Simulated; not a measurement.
# Ge2Sb: from a guess to a relaxed structure, part 3 of 4

Aim: relax a trial structure of Ge2Sb and see where it ends, then test the end with a random kick.

DFT PBE, scalar-relativistic, plane waves, PAW. The steps go on from the part before.

## 7. Kicked and relaxed without symmetry

Atoms are moved at random (σ = 0.1 Å a coordinate) and the cell is strained at random (σ = 1.5 % a component).

Contents of input.yaml:

```yaml
crystal:
  lattice:
    - [-3.9952016479, -0.0430840696, -0.0059609282]
    - [-0.0072581895, 0.0384127724, -4.9317471518]
    - [-0.0746237975, -6.9609202304, 0.0546414063]
  atoms:
    - { symbol: Ge, position: [0.5280040787, 0.3502445842, 0.8546387255] }
    - { symbol: Ge, position: [0.0134453962, 0.3681377063, 0.3217667953] }
    - { symbol: Ge, position: [-0.0115099516, 0.6299711548, 0.6583734894] }
    - { symbol: Ge, position: [0.4614032894, 0.6400341767, 0.1695676795] }
    - { symbol: Sb, position: [-0.0053994457, 0.0087229737, 0.9981620128] }
    - { symbol: Sb, position: [0.514056633, 0.0028894044, 0.4974912975] }
basis:
  ecutwfc: 420
kpoints:
  mp_grid: { grid: [6, 4, 4] }
hamiltonian:
  xc: pbe
scf:
  occupations: { method: gaussian, width: 0.2 }
  lower_state_search: "off"
output:
  forces: true
  stress: true
  eigenvalues: true
relax:
  adjacent_minimum: "off"
  f_tol: 0.025
  max_steps: 60
  cell: { stress_tol: 0.25 }
```

The run is started by

```console
$ dft run input.yaml --threads 1 --pin off --max-ram 2560MiB --backend cpu --events-out ev --progress --plain --runs-dir out
```

The log of the run:

```text
Warning: RAYON_NUM_THREADS=1 ignored (pool sized by the plan → 1); use --threads N
Engine: dft, x86_64-unknown-linux-gnu
Pseudopotentials: kind: paw
Pseudopotential: Ge, paw, valence charge 14, recommended cutoff 420 eV (normal), Ge.paw
Pseudopotential: Sb, paw, valence charge 15, recommended cutoff 420 eV (normal), Sb.paw
Functional definition: PBE
  parameter kappa = 0.804
  parameter beta = 0.06672455060314922
  exchange = pbe_x(kappa = kappa, mu = beta*pi^2/3)
  correlation = pbe_c(beta = beta)
Crystal: 6 atoms, lattice volume = 137.129 Å³
Basis set: ecut = 420 eV, 2705 PW (Γ), exchange–correlation on 54×72×96 points (8 copies of the dense FFT grid, shifted against one another)
Bands: 52, of which v1, the nominal top of the filled ones, is band 43 counted from 1 (42 counted from 0)
Symmetry: 1 space group operations
Space group: P1 (ITA 1), of the structure as read, at distance tolerance 5.2e-5 Å
k-points: 52 of 96 (time reversal used)
Non-local potential: Ge, projectors of the file, l = 0: 2, l = 1: 2, l = 2: 3, l = 3: 1
Non-local potential: Sb, projectors of the file, l = 0: 2, l = 1: 2, l = 2: 2, l = 3: 2
PAW form: soft (Blöchl's): semilocal exchange-correlation on the pseudo side does not see the compensation charge
PAW one-centre angular grid: Ge, 590 points (default); XC on 64 Gauss nodes
PAW one-centre angular grid: Sb, 590 points (default); XC on 64 Gauss nodes
Initial density: superposition of atomic densities (neutral atoms: chi_scale 0, normalization atom), corrected by the library's trained network
Initial wavefunctions: pseudopotential atomic-orbital guess
Functional: x = pbe(κ = 0.804, μ = 0.2195149727645171), c = pbe(β = 0.06672455060314922)
SCF iter   1: F=—  HF=-30147.675631 eV  |F-HF|=—  |Δ(HF+E_count)|=         —  Δρ=1.31e-3  dr2=3.10e-3  ethr=1.77e-3  ⟨swp⟩=6.5  Hψ=9846  notcnv=0
preconditioner: auto → Kerker (q_TF=auto, 2.524 Å⁻¹)  [metal: Δε(μ)=0.024 eV  Ē_g=22.905 eV  σ=0.200 eV  W_gap=0.07  n_scr=36 (ndim 8)  ℏωp=29.4 eV  f_vac=0.000  D(μ)=2.84/eV (n_scr^D=16)]
SCF iter   2: F=—  HF=-30147.673194 eV  |F-HF|=—  |Δ(HF+E_count)|=   2.44e-3  Δρ=8.92e-4  dr2=1.44e-3  ethr=3.61e-6  ⟨swp⟩=2.0  Hψ=5338  notcnv=0
SCF iter   3: F=—  HF=-30147.673147 eV  |F-HF|=—  |Δ(HF+E_count)|=   4.69e-5  Δρ=4.63e-4  dr2=5.15e-4  ethr=1.68e-6  ⟨swp⟩=2.0  Hψ=3618  notcnv=0
SCF iter   4: F=—  HF=-30147.673192 eV  |F-HF|=—  |Δ(HF+E_count)|=   4.49e-5  Δρ=1.92e-4  dr2=4.26e-5  ethr=5.99e-7  ⟨swp⟩=2.0  Hψ=3254  notcnv=0
SCF iter   5: F=—  HF=-30147.673151 eV  |F-HF|=—  |Δ(HF+E_count)|=   4.05e-5  Δρ=1.16e-4  dr2=1.27e-5  ethr=4.96e-8  ⟨swp⟩=2.0  Hψ=4800  notcnv=0
SCF iter   6: F=—  HF=-30147.673150 eV  |F-HF|=—  |Δ(HF+E_count)|=   6.79e-7  Δρ=1.95e-5  dr2=8.72e-7  ethr=1.48e-8  ⟨swp⟩=2.0  Hψ=4811  notcnv=0
SCF iter   7: F=—  HF=-30147.673151 eV  |F-HF|=—  |Δ(HF+E_count)|=   1.56e-7  Δρ=1.32e-5  dr2=1.76e-7  ethr=1.01e-9  ⟨swp⟩=2.0  Hψ=4296  notcnv=0
SCF iter   8: F=-30147.673150 eV  HF=-30147.673151 eV  |F-HF|=4.53e-8  |Δ(HF+E_count)|=   1.16e-7  Δρ=7.97e-6  dr2=6.61e-8  ethr=1.16e-10  ⟨swp⟩=8.7  Hψ=11149  notcnv=0
SCF 1 converged in 8 iterations: F = -30147.673150 eV  dr2 = 6.61e-8
relax step   1: F+E_penalty+E_count = -30147.67315047 eV  Δ(F+E_penalty+E_count) = +0.000e0 eV  max|allowed force component| = 6.947e-1 eV/Å  Δτ_max = 0.0000 Å  P = +1.316 GPa  Ω = 137.129 Å³  (8 SCF iters, dr2 threshold 1.00e-7 eV, accepted)
Crystal: 6 atoms, lattice volume = 138.515 Å³
Basis set: ecut = 420 eV, 2729 PW (Γ), exchange–correlation on 54×72×96 points (8 copies of the dense FFT grid, shifted against one another)
Initial density: handed on by an earlier stage of this run
Initial wavefunctions: those handed on with the density
iter 1 solved again at ethr=4.36e-5 eV; its pass at ethr=3.10e-3 eV (dr2=3.75e-2 eV) is discarded
SCF iter   1: F=—  HF=-30147.823719 eV  |F-HF|=—  |Δ(HF+E_count)|=         —  Δρ=5.42e-3  dr2=3.80e-2  ethr=4.36e-5  ⟨swp⟩=1.5  Hψ=12342  notcnv=0
preconditioner: auto → Kerker (q_TF=auto, 2.520 Å⁻¹)  [metal: Δε(μ)=0.006 eV  Ē_g=22.891 eV  σ=0.200 eV  W_gap=0.02  n_scr=38 (ndim 8)  ℏωp=29.3 eV  f_vac=0.000  D(μ)=2.60/eV (n_scr^D=16)]
SCF iter   2: F=—  HF=-30147.821321 eV  |F-HF|=—  |Δ(HF+E_count)|=   2.40e-3  Δρ=3.18e-3  dr2=1.53e-2  ethr=4.36e-5  ⟨swp⟩=1.0  Hψ=2704  notcnv=0
SCF iter   3: F=—  HF=-30147.819907 eV  |F-HF|=—  |Δ(HF+E_count)|=   1.41e-3  Δρ=4.49e-4  dr2=2.31e-4  ethr=1.78e-5  ⟨swp⟩=2.0  Hψ=3060  notcnv=0
SCF iter   4: F=—  HF=-30147.819932 eV  |F-HF|=—  |Δ(HF+E_count)|=   2.47e-5  Δρ=1.76e-4  dr2=4.31e-5  ethr=2.69e-7  ⟨swp⟩=2.0  Hψ=4435  notcnv=0
SCF iter   5: F=—  HF=-30147.819911 eV  |F-HF|=—  |Δ(HF+E_count)|=   2.08e-5  Δρ=6.11e-5  dr2=8.99e-6  ethr=5.01e-8  ⟨swp⟩=2.0  Hψ=4422  notcnv=0
SCF iter   6: F=—  HF=-30147.819912 eV  |F-HF|=—  |Δ(HF+E_count)|=   1.19e-6  Δρ=2.22e-5  dr2=1.08e-6  ethr=1.05e-8  ⟨swp⟩=2.0  Hψ=3266  notcnv=0
SCF iter   7: F=-30147.819912 eV  HF=-30147.819912 eV  |F-HF|=7.67e-9  |Δ(HF+E_count)|=   1.06e-7  Δρ=6.86e-6  dr2=9.06e-8  ethr=6.98e-10  ⟨swp⟩=6.8  Hψ=10184  notcnv=0
SCF 2 converged in 7 iterations: F = -30147.819912 eV  dr2 = 9.06e-8
relax step   2: F+E_penalty+E_count = -30147.81991222 eV  Δ(F+E_penalty+E_count) = -1.468e-1 eV  max|allowed force component| = 2.593e-1 eV/Å  Δτ_max = 0.1375 Å  P = +0.031 GPa  Ω = 138.515 Å³  energy of the carried Pulay correction = -2.886e-4 eV  (7 SCF iters, dr2 threshold 6.00e-7 eV, accepted)
Crystal: 6 atoms, lattice volume = 138.171 Å³
Basis set: ecut = 420 eV, 2721 PW (Γ), exchange–correlation on 54×72×96 points (8 copies of the dense FFT grid, shifted against one another)
iter 1 solved again at ethr=5.79e-6 eV; its pass at ethr=3.10e-3 eV (dr2=4.98e-3 eV) is discarded
SCF iter   1: F=—  HF=-30147.856530 eV  |F-HF|=—  |Δ(HF+E_count)|=         —  Δρ=2.07e-3  dr2=4.85e-3  ethr=5.79e-6  ⟨swp⟩=2.0  Hψ=13466  notcnv=0
preconditioner: auto → Kerker (q_TF=auto, 2.521 Å⁻¹)  [metal: Δε(μ)=0.001 eV  Ē_g=22.899 eV  σ=0.200 eV  W_gap=0.00  n_scr=36 (ndim 8)  ℏωp=29.3 eV  f_vac=0.000  D(μ)=2.49/eV (n_scr^D=10)]
SCF iter   2: F=—  HF=-30147.856133 eV  |F-HF|=—  |Δ(HF+E_count)|=   3.97e-4  Δρ=1.26e-3  dr2=2.04e-3  ethr=5.65e-6  ⟨swp⟩=1.0  Hψ=2704  notcnv=0
SCF iter   3: F=—  HF=-30147.855869 eV  |F-HF|=—  |Δ(HF+E_count)|=   2.64e-4  Δρ=1.54e-4  dr2=3.31e-5  ethr=2.38e-6  ⟨swp⟩=2.0  Hψ=3219  notcnv=0
SCF iter   4: F=—  HF=-30147.855898 eV  |F-HF|=—  |Δ(HF+E_count)|=   2.95e-5  Δρ=6.58e-5  dr2=9.49e-6  ethr=3.85e-8  ⟨swp⟩=2.0  Hψ=4425  notcnv=0
SCF iter   5: F=—  HF=-30147.855895 eV  |F-HF|=—  |Δ(HF+E_count)|=   3.07e-6  Δρ=2.79e-5  dr2=3.24e-6  ethr=1.10e-8  ⟨swp⟩=2.0  Hψ=4369  notcnv=0
SCF iter   6: F=-30147.855895 eV  HF=-30147.855895 eV  |F-HF|=1.75e-7  |Δ(HF+E_count)|=   2.83e-9  Δρ=1.06e-5  dr2=4.12e-7  ethr=6.98e-10  ⟨swp⟩=4.3  Hψ=9533  notcnv=0
SCF 3 converged in 6 iterations: F = -30147.855895 eV  dr2 = 4.12e-7
relax step   3: F+E_penalty+E_count = -30147.85589500 eV  Δ(F+E_penalty+E_count) = -3.598e-2 eV  max|allowed force component| = 1.246e-1 eV/Å  Δτ_max = 0.0506 Å  P = +0.015 GPa  Ω = 138.171 Å³  energy of the carried Pulay correction = -2.173e-4 eV  (6 SCF iters, dr2 threshold 6.00e-7 eV, accepted)
Crystal: 6 atoms, lattice volume = 137.998 Å³
Basis set: ecut = 420 eV, 2725 PW (Γ), exchange–correlation on 54×72×96 points (8 copies of the dense FFT grid, shifted against one another)
iter 1 solved again at ethr=9.37e-6 eV; its pass at ethr=3.10e-3 eV (dr2=8.06e-3 eV) is discarded
SCF iter   1: F=—  HF=-30147.871956 eV  |F-HF|=—  |Δ(HF+E_count)|=         —  Δρ=2.66e-3  dr2=8.41e-3  ethr=9.37e-6  ⟨swp⟩=2.0  Hψ=12115  notcnv=0
preconditioner: auto → Kerker (q_TF=auto, 2.522 Å⁻¹)  [metal: Δε(μ)=0.031 eV  Ē_g=22.904 eV  σ=0.200 eV  W_gap=0.09  n_scr=36 (ndim 8)  ℏωp=29.3 eV  f_vac=0.000  D(μ)=2.45/eV (n_scr^D=10)]
SCF iter   2: F=—  HF=-30147.871257 eV  |F-HF|=—  |Δ(HF+E_count)|=   6.99e-4  Δρ=1.60e-3  dr2=3.45e-3  ethr=9.37e-6  ⟨swp⟩=1.0  Hψ=2704  notcnv=0
SCF iter   3: F=—  HF=-30147.870787 eV  |F-HF|=—  |Δ(HF+E_count)|=   4.69e-4  Δρ=1.99e-4  dr2=6.17e-5  ethr=4.01e-6  ⟨swp⟩=2.0  Hψ=3123  notcnv=0
SCF iter   4: F=—  HF=-30147.870829 eV  |F-HF|=—  |Δ(HF+E_count)|=   4.19e-5  Δρ=8.47e-5  dr2=1.20e-5  ethr=7.17e-8  ⟨swp⟩=2.0  Hψ=4432  notcnv=0
SCF iter   5: F=—  HF=-30147.870823 eV  |F-HF|=—  |Δ(HF+E_count)|=   6.33e-6  Δρ=3.79e-5  dr2=3.75e-6  ethr=1.39e-8  ⟨swp⟩=2.0  Hψ=4411  notcnv=0
SCF iter   6: F=-30147.870823 eV  HF=-30147.870823 eV  |F-HF|=1.74e-7  |Δ(HF+E_count)|=   1.90e-7  Δρ=1.39e-5  dr2=4.94e-7  ethr=6.98e-10  ⟨swp⟩=4.3  Hψ=9747  notcnv=0
SCF 4 converged in 6 iterations: F = -30147.870823 eV  dr2 = 4.94e-7
relax step   4: F+E_penalty+E_count = -30147.87082306 eV  Δ(F+E_penalty+E_count) = -1.493e-2 eV  max|allowed force component| = 1.066e-2 eV/Å  Δτ_max = 0.0526 Å  P = +0.010 GPa  Ω = 137.998 Å³  energy of the carried Pulay correction = -1.812e-4 eV  (6 SCF iters, dr2 threshold 6.00e-7 eV, accepted)
Initial wavefunctions: pseudopotential atomic-orbital guess (no wavefunctions were taken with the density)
iter 1 solved again at ethr=3.25e-7 eV; its pass at ethr=3.10e-3 eV (dr2=2.79e-4 eV) is discarded
SCF iter   1: F=—  HF=-30147.864706 eV  |F-HF|=—  |Δ(HF+E_count)|=         —  Δρ=7.29e-4  dr2=1.63e-5  ethr=3.25e-7  ⟨swp⟩=2.8  Hψ=15428  notcnv=0
SCF iter   2: F=—  HF=-30147.869418 eV  |F-HF|=—  |Δ(HF+E_count)|=   4.71e-3  Δρ=3.70e-4  dr2=4.22e-6  ethr=1.90e-8  ⟨swp⟩=2.0  Hψ=3381  notcnv=0
SCF iter   3: F=—  HF=-30147.871016 eV  |F-HF|=—  |Δ(HF+E_count)|=   1.60e-3  Δρ=8.49e-6  dr2=8.22e-8  ethr=4.90e-9  ⟨swp⟩=2.0  Hψ=3311  notcnv=0
SCF iter   4: F=—  HF=-30147.871017 eV  |F-HF|=—  |Δ(HF+E_count)|=   5.64e-7  Δρ=3.00e-6  dr2=2.79e-8  ethr=9.56e-11  ⟨swp⟩=2.0  Hψ=4250  notcnv=0
SCF iter   5: F=—  HF=-30147.871017 eV  |F-HF|=—  |Δ(HF+E_count)|=   4.45e-9  Δρ=1.71e-6  dr2=1.03e-8  ethr=3.24e-11  ⟨swp⟩=2.0  Hψ=3822  notcnv=0
SCF iter   6: F=-30147.871017 eV  HF=-30147.871017 eV  |F-HF|=4.37e-11  |Δ(HF+E_count)|=   5.97e-9  Δρ=3.06e-7  dr2=2.16e-10  ethr=1.74e-12  ⟨swp⟩=3.3  Hψ=9800  notcnv=0
SCF 5 converged in 6 iterations: F = -30147.871017 eV  dr2 = 2.16e-10
relax step   5: F+E_penalty+E_count = -30147.87101663 eV  Δ(F+E_penalty+E_count) = -1.936e-4 eV  max|allowed force component| = 1.066e-2 eV/Å  Δτ_max = 0.0000 Å  P = +0.010 GPa  Ω = 137.998 Å³  stress off target by 1.07e-1 GPa  SCF on the basis re-selected at this cell (its energy is not comparable with the rows above)  (6 SCF iters)
basis re-selected at this cell: Δ(F+E_penalty+E_count) = -1.936e-4 eV, ΔP = +0.000 GPa vs the last step (what re-selecting the basis moved, of the pressure what is left beyond the Pulay correction that the steps carried, after the strain that the cell walked since its last selection, with what the two solves' SCF thresholds leave and, on support functions, any second-order correction that the steps lacked; it is no measure of the basis error at this ecutwfc). This SCF's stress stands 1.07e-1 GPa from its target on what of the cell is left free (relax.cell.stress_tol is 2.50e-1 GPa) and its largest allowed force component is 1.07e-2 eV/Å (relax.f_tol is 2.50e-2 eV/Å): within both
SCF converged after 6 iterations
Free energy (F): -30147.871017 eV
Harris-Foulkes:  -30147.871017 eV  (|F-HF|=4.37e-11)
Internal energy: -30147.822081 eV  (E = F + TS)
E sigma→0 (E₀):  -30147.846549 eV
Entropy (-TS):   -0.048936 eV (-8.156 meV/atom)
Fermi energy:    10.051362 eV
--- Per-component energies (eV) ---
  E_band       = -825.641158
  E_kinetic    = 854.606357
  E_local      = -12084.767741  (includes V_loc(G=0)·N_el)
  E_nonlocal   = 2389.253830
  E_hartree    = 5344.133451
  E_xc         = -578.316347
  E_vxc        = -449.590209  (∫ρ·V_xc dr)
  E_paw        = -17220.909924  (= ΣΔE_a)
  E_vpaw       = -2223.411206  (= ΣTr[D̂ρ^β])
  E_aug_tail   = 0.001225  (compensation charges beyond the density's cutoff)
  E_ewald      = -8851.822933
  E_smearing   = -0.048936  (= −TS)
  E_closure    = -0.000000  (closes the sum)
  Σ components = -30147.871017   (vs F -30147.871017, Δ=0.00e0)
--- Forces (eV/Å), atoms counted from 1 ---
  atom   1  Ge     0.00418650    -0.00502400    -0.00656331
  atom   2  Ge     0.00014626    -0.00059087    -0.00042731
  atom   3  Ge    -0.01065860     0.00298970    -0.00019670
  atom   4  Ge    -0.00543386     0.00548883     0.00357268
  atom   5  Sb     0.00955122    -0.00160642    -0.00033624
  atom   6  Sb     0.00220828    -0.00125701     0.00395093
  max |Σ_I F_I| component: 2.17e-7 eV/Å
--- Stress (GPa, compression-positive) ---
       -0.045856      -0.003795       0.009111
       -0.003795       0.022391       0.067628
        0.009111       0.067628       0.052309
  P = ⅓ Tr σ = 0.0096 GPa (0.096 kbar)
--- Band table (eV; the first three rows and the last of 52) ---
  k-point 0: bands = ["-18.8912", "-18.8879", "-18.8875", "-18.8851", "-18.8820", "-18.8795", "-18.8753", "-18.8745", "-18.8689", "-18.8679", "-14.4954", "-14.4940", "-14.4877", "-14.4474", "-14.4418", "-14.4410", "-14.4391", "-14.4346", "-14.4153", "-14.4033", "-14.4011", "-14.3965", "-14.3927", "-14.3781", "-14.3710", "-14.3706", "-14.3695", "-14.3443", "-14.3429", "-14.3416", "-2.4844", "0.1485", "0.6047", "2.8581", "3.4270", "4.3214", "7.2049", "7.2678", "7.6627", "7.8509", "9.9599", "10.0074", "10.1271", "10.1836", "11.1465", "11.9514", "12.8133", "12.8647", "13.7090", "13.7713", "14.5071", "15.2274"]
  k-point 1: bands = ["-18.8904", "-18.8880", "-18.8873", "-18.8854", "-18.8815", "-18.8795", "-18.8748", "-18.8738", "-18.8700", "-18.8691", "-14.4952", "-14.4942", "-14.4840", "-14.4552", "-14.4464", "-14.4426", "-14.4360", "-14.4317", "-14.4155", "-14.4132", "-14.3975", "-14.3897", "-14.3798", "-14.3792", "-14.3732", "-14.3714", "-14.3695", "-14.3479", "-14.3438", "-14.3420", "-2.3000", "-0.8560", "1.7681", "2.9090", "3.5199", "4.1026", "6.6462", "7.4566", "7.5846", "8.0454", "8.8992", "9.4123", "9.5290", "11.2717", "12.5957", "12.7426", "13.2059", "13.4595", "13.8489", "13.8972", "13.9034", "14.6036"]
  k-point 2: bands = ["-18.8891", "-18.8887", "-18.8865", "-18.8861", "-18.8805", "-18.8801", "-18.8729", "-18.8724", "-18.8720", "-18.8715", "-14.4950", "-14.4945", "-14.4730", "-14.4727", "-14.4447", "-14.4443", "-14.4277", "-14.4272", "-14.4238", "-14.4234", "-14.3855", "-14.3851", "-14.3799", "-14.3794", "-14.3721", "-14.3717", "-14.3613", "-14.3607", "-14.3432", "-14.3428", "-1.7516", "-1.7504", "2.7640", "2.7644", "3.7430", "3.7477", "6.5876", "6.5886", "8.0122", "8.0127", "8.4428", "8.4446", "11.4489", "11.4551", "12.2551", "12.2558", "13.6473", "13.6491", "14.3661", "14.3711", "14.4159", "14.4181"]
  k-point 51: bands = ["-18.8938", "-18.8934", "-18.8819", "-18.8814", "-18.8784", "-18.8782", "-18.8722", "-18.8718", "-18.8684", "-18.8680", "-14.4845", "-14.4841", "-14.4485", "-14.4477", "-14.4421", "-14.4421", "-14.4162", "-14.4160", "-14.4038", "-14.4034", "-14.4029", "-14.4025", "-14.3979", "-14.3974", "-14.3942", "-14.3935", "-14.3699", "-14.3695", "-14.3457", "-14.3449", "0.7085", "0.7099", "1.6104", "1.6224", "2.0410", "2.0522", "4.5302", "4.5308", "8.8390", "8.8417", "8.8428", "8.8459", "9.2404", "9.2416", "9.8062", "9.8096", "14.4521", "14.4559", "15.4113", "15.4204", "17.0526", "17.0534"]
--- Relaxed structure (4 steps of the walk, 4 accepted, 1 SCFs on fresh bases) ---
  F+E_penalty+E_count = -30147.87101663 eV   max|allowed force component| = 1.066e-2 eV/Å   (the final SCF, on the basis selected at the relaxed cell)
  cell:  # Å, volume = 137.9975 Å³
    - [-3.998510295613439, -0.00022696516122355489, 4.398771384538178e-5]
    - [0.0005270809443014479, -0.029791506108148187, -4.968780891255986]
    - [-0.00011433353156626635, -6.946061197907678, -0.04109140656757757]
  atoms:
    - { symbol: Ge, position: [0.5001949537534461, 0.3543264033949102, 0.8333359649798732] }
    - { symbol: Ge, position: [-0.00012914124835580808, 0.35482588215233185, 0.33353133987629546] }
    - { symbol: Ge, position: [-0.0009372401694072159, 0.645309492382074, 0.6667009616170317] }
    - { symbol: Ge, position: [0.49950700829003825, 0.6453977908110056, 0.16666443314297444] }
    - { symbol: Sb, position: [0.0010326223425880343, -5.3438180606874344e-5, 0.9999053557257439] }
    - { symbol: Sb, position: [0.5003317970316904, 0.00019386954028538517, 0.49986194465808176] }
```

It took 1.9 min on 1 thread of Intel Xeon Platinum 8488C (Sapphire Rapids), shared host; peak memory 0.6 GiB.

The steps of the relaxation:

```
step  energy from step 1 (eV/cell)  largest force component (eV/Å)  pressure (GPa)  volume (Å³)
   1                        0.0000                          0.6947            1.32       137.13
   2                       -0.1468                          0.2593            0.03       138.52
   3                       -0.1827                          0.1246            0.01       138.17
   4                       -0.1977                          0.0107            0.01       138.00
   5                       -0.1979                          0.0107            0.01       138.00
```

Step 1 is the start. Step 5 repeats the geometry before it on a plane-wave basis chosen anew for that cell, so its energy need not be comparable with the rows above.

|  | before | after | change |
| --- | --- | --- | --- |
| a (Å) | 3.995 | 3.999 | +0.1 % |
| b (Å) | 4.932 | 4.969 | +0.7 % |
| c (Å) | 6.962 | 6.946 | -0.2 % |
| α (°) | 90.90 | 89.32 | -1.7 % |
| β (°) | 88.77 | 90.00 | +1.4 % |
| γ (°) | 89.84 | 90.01 | +0.2 % |
| volume (Å³/atom) | 22.85 | 23.00 | +0.6 % |
| shortest distance (Å) | 2.470 | 2.714 | +9.9 % |
| space group (0.01 Å) | P1 | C2 | changed |

Against the unmoved cell on the same mesh the energy changed by -2.5 meV/atom and the volume by -0.2 %. At a tolerance of 0.1 Å, which suits this loose relaxation, its space group is P-3m1. The end is relaxed again on a finer mesh, to see whether the gain is real. In a metal a coarse mesh leaves noise of tens of meV/atom between unlike cells.

## 8. The kicked end on a coarse mesh

The end of the kicked run is made exact in the group found at a tolerance of 0.05 Å and reduced to its primitive cell.

Contents of input.yaml:

```yaml
crystal:
  lattice:
    - [3.4730913709, -1.9992551511, 0.0]
    - [3.4730913709, 1.9992551511, 0.0]
    - [-0.0591847026, 0.0, 4.9685177395]
  atoms:
    - { symbol: Ge, position: [0.6664499978, 0.6664499978, 0.3545059271] }
    - { symbol: Ge, position: [0.3335500022, 0.3335500022, 0.6454940729] }
    - { symbol: Sb, position: [0.0, 0.0, 0.0] }
basis:
  ecutwfc: 420
kpoints:
  mp_grid: { grid: [6, 6, 4] }
hamiltonian:
  xc: pbe
scf:
  occupations: { method: gaussian, width: 0.1 }
  lower_state_search: "off"
output:
  forces: true
  stress: true
  eigenvalues: true
```

The run is started by

```console
$ dft run input.yaml --threads 1 --pin off --max-ram 2560MiB --backend cpu --events-out ev --progress --plain --runs-dir out
```

The log of the run, shortened:

```text
Warning: RAYON_NUM_THREADS=1 ignored (pool sized by the plan → 1); use --threads N
[...]
[... 4 set-up lines as earlier in the session ...]
[...]
Crystal: 3 atoms, lattice volume = 68.999 Å³
[...]
Fermi energy:    10.173429 eV
[...]
--- Forces (eV/Å), atoms counted from 1 ---
  atom   1  Ge     0.01687607    -0.00000000    -0.00186481
  atom   2  Ge    -0.01687607     0.00000000     0.00186481
  atom   3  Sb    -0.00000000     0.00000000     0.00000000
[...]
--- Stress (GPa, compression-positive) ---
        0.260182       0.000000       0.216071
        0.000000       0.643594      -0.000000
        0.216071      -0.000000      -0.450958
  P = ⅓ Tr σ = 0.1509 GPa (1.509 kbar)
--- Band table (eV; the first three rows and the last of 47) ---
[... band rows left out ...]
[...]
```

Run time: 2.9 s. Hardware: 1 thread of Intel Xeon Platinum 8488C (Sapphire Rapids), shared host; peak memory 0.42 GiB.

From the probe: pressure 0.2 GPa, largest force 0.02 eV/Å, gap on this mesh none (metal). The relaxation goes to the converged mesh at once.

[end of part 3 of 4]
